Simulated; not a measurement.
# C₂H₄OSi: one molecule under many settings

How do the results and run time of C₂H₄OSi respond when the settings are drawn wide?

The runs use an electronic-structure code, Gaussian basis; the settings change from run to run.

### 1 The molecule

The geometry comes from an earlier relaxation with PBE0-D4 in a triple-zeta def2 set; it is a stationary point, not always the lowest conformer.

SMILES `C#CO[SiH3]`, 8 atoms, charge 0, spin multiplicity 1.

Atoms are counted from 1 here; the program's logs count them from 0.

Bond lengths: C1–C2 1.199 Å, C1–H5 1.062 Å, C2–O3 1.291 Å, O3–Si4 1.682 Å, Si4–H6 1.477 Å, Si4–H7 1.481 Å, Si4–H8 1.481 Å. Angles: C2–C1–H5 179.4°, C1–C2–O3 179.0°, C2–O3–Si4 122.2°, O3–Si4–H6 104.1°, O3–Si4–H7 109.1°, O3–Si4–H8 109.1°, H6–Si4–H7 111.8°, H6–Si4–H8 111.9°, H7–Si4–H8 110.5°.

As a file:

```xyz
8
C2H4OSi
C     0.0805    0.6339   -2.1976
C     0.1946    0.7092   -1.0066
O     0.3249    0.8114    0.2742
Si   -0.0515   -0.4541    1.3159
H    -0.0172    0.5768   -3.2538
H     0.2379    0.0869    2.6593
H     0.8053   -1.6185    0.9943
H    -1.4823   -0.8027    1.1586
```

### 2 PBE-QIDH/aug-cc-pVTZ

Set apart from the defaults: coordinates scaled by 1.25, finite nuclei, relativity set to none, high accuracy.

File in.yaml:

```yaml
crystal:
  periodic: [false, false, false]
  atoms:
    - {symbol: C, position_ang: [0.100684, 0.792353, -2.747031]}
    - {symbol: C, position_ang: [0.243310, 0.886539, -1.258220]}
    - {symbol: O, position_ang: [0.406062, 1.014307, 0.342763]}
    - {symbol: Si, position_ang: [-0.064419, -0.567608, 1.644891]}
    - {symbol: H, position_ang: [-0.021539, 0.720944, -4.067277]}
    - {symbol: H, position_ang: [0.297391, 0.108613, 3.324147]}
    - {symbol: H, position_ang: [1.006661, -2.023104, 1.242874]}
    - {symbol: H, position_ang: [-1.852901, -1.003419, 1.448228]}
basis:
  gaussian: {orbitals: aug-cc-pVTZ, nuclear_model: gaussian}
hamiltonian: {xc: {name: PBE-QIDH}, pseudopotentials: {relativity: none}}
accuracy: high
output: {forces: true}
```

The run is started by

```sh
$ dft run in.yaml --threads 2 --pin off --events-out ev --progress --plain --max-ram 4352MiB
```

Standard output (excerpt; [...] marks lines left out):

```text
Functional definition: PBE-QIDH
  name "PBE-QIDH"
  cite "Brémond, Sancho-García, Pérez-Jiménez & Adamo, J. Chem. Phys. 141, 031101 (2014) doi:10.1063/1.4890314"
  cite "Perdew, Burke & Ernzerhof, Phys. Rev. Lett. 77, 3865 (1996) doi:10.1103/PhysRevLett.77.3865"
[...]
4351 factors; integrals over basis functions are off by at most 8.2e-9 eV
[...]
mean field -12035.56867347 eV, -442.2989907486 hartree, gradient 5.2e-8 eV, S^2 0.000000; 0 other end points of the search recorded, 0 dependent functions left out; unrestricted orbitals would lower it
8 core orbitals not correlated: weight in the atoms' cores, before any rotation towards them, 1.000 or more for the frozen orbitals, at most 0.000 for the correlated occupied ones
reference -12035.56867593 eV, -442.2989908388 hartree; 11, 11 occupied and 261, 261 virtual orbitals, 4351 factors
second order -24.19529370 eV of doubles, -0.00000000 eV of singles
[...]
Total energy: -12043.63377382 eV, -442.5953777198 hartree
Atom 0 at     0.100684     0.792353    -2.747031 Å, force     0.731340     0.366389     8.207825 eV/Å
Atom 1 at     0.243310     0.886539    -1.258220 Å, force    -0.754750    -0.778672    -6.503410 eV/Å
Atom 2 at     0.406062     1.014307     0.342763 Å, force    -1.278344    -2.769539    -3.937335 eV/Å
Atom 3 at    -0.064419    -0.567608     1.644891 Å, force     0.031773     0.265377    -0.859886 eV/Å
Atom 4 at    -0.021539     0.720944    -4.067277 Å, force     0.524832     0.383476     5.293628 eV/Å
Atom 5 at     0.297391     0.108613     3.324147 Å, force    -0.623684    -1.097772    -3.232269 eV/Å
Atom 6 at     1.006661    -2.023104     1.242874 Å, force    -1.943895     2.752651     0.704385 eV/Å
Atom 7 at    -1.852901    -1.003419     1.448228 Å, force     3.312728     0.878089     0.327063 eV/Å
Dipole moment:    -0.146839    -0.466682     0.274942 e Å
```

Run time: 97 s. Hardware: 2 threads of Arm Neoverse V2, shared host; peak memory 2.2 GiB.

Largest force 8.248 eV/Å, dipole 2.70 D.

### 3 revPBE0/def2-mTZVP

This run has charge +1, multiplicity 2, coordinates scaled by 1.25.

Edit in.yaml of step 2 so:

```diff
@@ -12,5 +12,6 @@
 basis:
-  gaussian: {orbitals: aug-cc-pVTZ, nuclear_model: gaussian}
-hamiltonian: {xc: {name: PBE-QIDH}, pseudopotentials: {relativity: none}}
-accuracy: high
+  gaussian: {orbitals: def2-mTZVP}
+total_charge: 1
+magnetization: {spin_polarized: true, initial_magnetization: 1}
+hamiltonian: {xc: {name: revPBE0}}
 output: {forces: true}
```

The command is unchanged.

Standard output (excerpt; [...] marks lines left out):

```text
Functional definition: revPBE0
  name "revPBE0"
  cite "Zhang & Yang, Phys. Rev. Lett. 80, 890 (1998) doi:10.1103/PhysRevLett.80.890"
  cite "Adamo & Barone, J. Chem. Phys. 110, 6158 (1999) doi:10.1063/1.478522"
  cite "Perdew, Burke & Ernzerhof, Phys. Rev. Lett. 77, 3865 (1996) doi:10.1103/PhysRevLett.77.3865"
[...]
891 factors; integrals over basis functions are off by at most 1.0e-3 eV
[...]
mean field -12042.35131070 eV, -442.5482480692 hartree, gradient 9.4e-6 eV, S^2 0.799895; 4 other end points of the search recorded, 0 dependent functions left out
[...]
reference -12042.35135599 eV, -442.5482497339 hartree; 19, 18 occupied and 77, 78 virtual orbitals, 891 factors
Total energy: -12042.35135599 eV, -442.5482497339 hartree
Atom 0 at     0.100684     0.792353    -2.747031 Å, force     0.621689     0.376668     6.658981 eV/Å
Atom 1 at     0.243310     0.886539    -1.258220 Å, force    -0.310729    -0.365217    -2.454529 eV/Å
Atom 2 at     0.406062     1.014307     0.342763 Å, force    -1.163076    -1.800408    -7.102319 eV/Å
Atom 3 at    -0.064419    -0.567608     1.644891 Å, force    -0.431770    -1.383458     0.865943 eV/Å
Atom 4 at    -0.021539     0.720944    -4.067277 Å, force     0.446288     0.315920     4.550977 eV/Å
Atom 5 at     0.297391     0.108613     3.324147 Å, force    -0.536612    -0.867961    -3.159653 eV/Å
Atom 6 at     1.006661    -2.023104     1.242874 Å, force    -1.781782     2.742647     0.497479 eV/Å
Atom 7 at    -1.852901    -1.003419     1.448228 Å, force     3.155993     0.981809     0.143121 eV/Å
Dipole moment:    -0.125729    -0.165018    -0.911971 e Å
```

Run time: 6 s. Hardware: 2 threads of Arm Neoverse V2, shared host.

Largest force 7.419 eV/Å, ⟨S²⟩ 0.800.

### 4 r2SCAN50/cc-pVTZ-DK

This run has charge +1, multiplicity 2, restricted open-shell orbitals, coordinates scaled by 1.25, D3(BJ) dispersion, relativity set to none.

Edit in.yaml of step 3 so:

```diff
@@ -12,6 +12,6 @@
 basis:
-  gaussian: {orbitals: def2-mTZVP}
+  gaussian: {orbitals: cc-pVTZ-DK}
 total_charge: 1
-magnetization: {spin_polarized: true, initial_magnetization: 1}
-hamiltonian: {xc: {name: revPBE0}}
+magnetization: {spin_polarized: false, initial_magnetization: 1}
+hamiltonian: {xc: {name: r2SCAN50}, dispersion: d3bj, pseudopotentials: {relativity: none}}
 output: {forces: true}
```

Same command.

Standard output (excerpt; [...] marks lines left out):

```text
Warning: the engine holds no damping parameters fitted to this dispersion correction and functional, so the run takes those fitted to r2scan50 beside the three-body term, which d3bj leaves out (hamiltonian.dispersion, under Limitations)
Functional definition: r2SCAN50
  name "r2SCAN50"
  cite "Bursch, Neugebauer, Ehlert & Grimme, J. Chem. Phys. 156, 134105 (2022) doi:10.1063/5.0086040"
  cite "Furness, Kaplan, Ning, Perdew & Sun, J. Phys. Chem. Lett. 11, 8208 (2020) doi:10.1021/acs.jpclett.0c02405"
  cite "Furness, Kaplan, Ning, Perdew & Sun, J. Phys. Chem. Lett. 11, 9248 (2020) doi:10.1021/acs.jpclett.0c03077"
  parent r2scan
[...]
1123 factors; their error is unknown
[...]
mean field -12036.68427258 eV, -442.3399882596 hartree, gradient 2.2e-7 eV, S^2 0.750000; 4 other end points of the search recorded, 0 dependent functions left out
[...]
reference -12036.68428105 eV, -442.3399885710 hartree; 19, 18 occupied and 161, 162 virtual orbitals, 1123 factors
WARN: the results are in doubt because the basis set is contracted for relativity, which is off
Total energy: -12036.73905266 eV, -442.3420013906 hartree
Atom 0 at     0.100684     0.792353    -2.747031 Å, force     0.708390     0.428215     7.592030 eV/Å
Atom 1 at     0.243310     0.886539    -1.258220 Å, force    -0.382731    -0.434826    -3.097588 eV/Å
Atom 2 at     0.406062     1.014307     0.342763 Å, force    -1.326667    -2.208255    -7.344304 eV/Å
Atom 3 at    -0.064419    -0.567608     1.644891 Å, force    -0.379422    -1.209109     0.726820 eV/Å
Atom 4 at    -0.021539     0.720944    -4.067277 Å, force     0.477393     0.339291     4.861501 eV/Å
Atom 5 at     0.297391     0.108613     3.324147 Å, force    -0.583908    -0.949061    -3.414978 eV/Å
Atom 6 at     1.006661    -2.023104     1.242874 Å, force    -1.926332     2.968930     0.529887 eV/Å
Atom 7 at    -1.852901    -1.003419     1.448228 Å, force     3.413278     1.064814     0.146633 eV/Å
Dipole moment:    -0.138469    -0.171948    -1.052053 e Å
In doubt: the basis set is contracted for relativity, which is off
```

Run time: 36 s. Hardware: 2 threads of Arm Neoverse V2, shared host; peak memory 0.65 GiB.

Largest force 7.783 eV/Å. The log holds a warning on this run.

### 5 HSE06/def2-TZVPD

Set apart from the defaults: a grid of angular degree 11, D3(BJ) with three-body dispersion.

File in.yaml:

```yaml
crystal:
  periodic: [false, false, false]
  atoms:
    - {symbol: C, position_ang: [0.080547, 0.633882, -2.197625]}
    - {symbol: C, position_ang: [0.194648, 0.709231, -1.006576]}
    - {symbol: O, position_ang: [0.324850, 0.811445, 0.274210]}
    - {symbol: Si, position_ang: [-0.051535, -0.454086, 1.315913]}
    - {symbol: H, position_ang: [-0.017231, 0.576755, -3.253821]}
    - {symbol: H, position_ang: [0.237913, 0.086890, 2.659318]}
    - {symbol: H, position_ang: [0.805329, -1.618483, 0.994299]}
    - {symbol: H, position_ang: [-1.482321, -0.802735, 1.158582]}
basis:
  gaussian: {orbitals: def2-TZVPD, final_grid: {core_spheres: 5, valence_spheres: 4, degree: 11}}
hamiltonian: {xc: {name: HSE06}, dispersion: d3bjatm}
```

The command is unchanged.

Standard output (excerpt; [...] marks lines left out):

```text
Functional definition: HSE06
  name "HSE06"
  cite "Heyd, Scuseria & Ernzerhof, J. Chem. Phys. 118, 8207 (2003) doi:10.1063/1.1564060"
  cite "Krukau, Vydrov, Izmaylov & Scuseria, J. Chem. Phys. 125, 224106 (2006) doi:10.1063/1.2404663"
  cite "Heyd & Scuseria, J. Chem. Phys. 120, 7274 (2004) doi:10.1063/1.1668634"
  cite "Ernzerhof & Perdew, J. Chem. Phys. 109, 3313 (1998) doi:10.1063/1.476928"
  cite "Perdew, Burke & Ernzerhof, Phys. Rev. Lett. 77, 3865 (1996) doi:10.1103/PhysRevLett.77.3865"
  parent pbe
[...]
  # The whole range is PBE's own exchange, as in plane waves. The composition of these papers is wPBEh.
[...]
1032 factors; their error is unknown
132 factors; integrals over basis functions are off by at most 1.0e-6 eV
[...]
mean field -12055.29105663 eV, -443.0237749615 hartree, gradient 4.3e-5 eV, S^2 0.000000; 0 other end points of the search recorded, 0 dependent functions left out
reference -12055.29109220 eV, -443.0237762684 hartree; 19, 19 occupied and 174, 174 virtual orbitals, 1032 factors
Total energy: -12055.38538167 eV, -443.0272413425 hartree
```

It took 2.1 s on 2 threads of Arm Neoverse V2, shared host; peak memory 0.4 GiB.

### 6 SVWN5/STO-3G

This run has a point charge of 2.00 e beside it, high accuracy.

Edit in.yaml of step 5 so:

```diff
@@ -12,3 +12,4 @@
 basis:
-  gaussian: {orbitals: def2-TZVPD, final_grid: {core_spheres: 5, valence_spheres: 4, degree: 11}}
-hamiltonian: {xc: {name: HSE06}, dispersion: d3bjatm}
+  gaussian: {orbitals: STO-3G, point_charges: [{charge: 2.00, position_ang: [5.270, -0.839, 0.341]}]}
+hamiltonian: {xc: {name: SVWN5}}
+accuracy: high
```

Same command.

Standard output:

```text
Functional definition: SVWN5
  name "SVWN5"
  cite "Dirac, Proc. Camb. Phil. Soc. 26, 376 (1930) doi:10.1017/S0305004100016108"
  cite "Slater, Phys. Rev. 81, 385 (1951) doi:10.1103/PhysRev.81.385"
  cite "Vosko, Wilk & Nusair, Can. J. Phys. 58, 1200 (1980) doi:10.1139/p80-159"
  exchange = slater_x
  correlation = vwn5_c
539 factors; integrals over basis functions are off by at most 5.7e-9 eV
mean field evaluation 1: about -11846.8943 eV, gradient 2.5e1 eV
mean field evaluation 2: about -11840.9130 eV, gradient 5.2e1 eV
mean field evaluation 4: about -11848.7254 eV, gradient 1.9e0 eV
mean field evaluation 8: about -11848.5988 eV, gradient 4.5e-2 eV
mean field evaluation 16: about -11848.5988 eV, gradient 7.5e-7 eV
mean field -11848.59882303 eV, -435.4279754775 hartree, gradient 7.6e-8 eV, S^2 0.000000; 0 other end points of the search recorded, 0 dependent functions left out
reference -11848.59882518 eV, -435.4279755566 hartree; 19, 19 occupied and 9, 9 virtual orbitals, 539 factors
Total energy: -11848.59882518 eV, -435.4279755566 hartree
```

It took 0.65 s on 2 threads of Arm Neoverse V2, shared host.

(Part 1 of 2 ends here.)
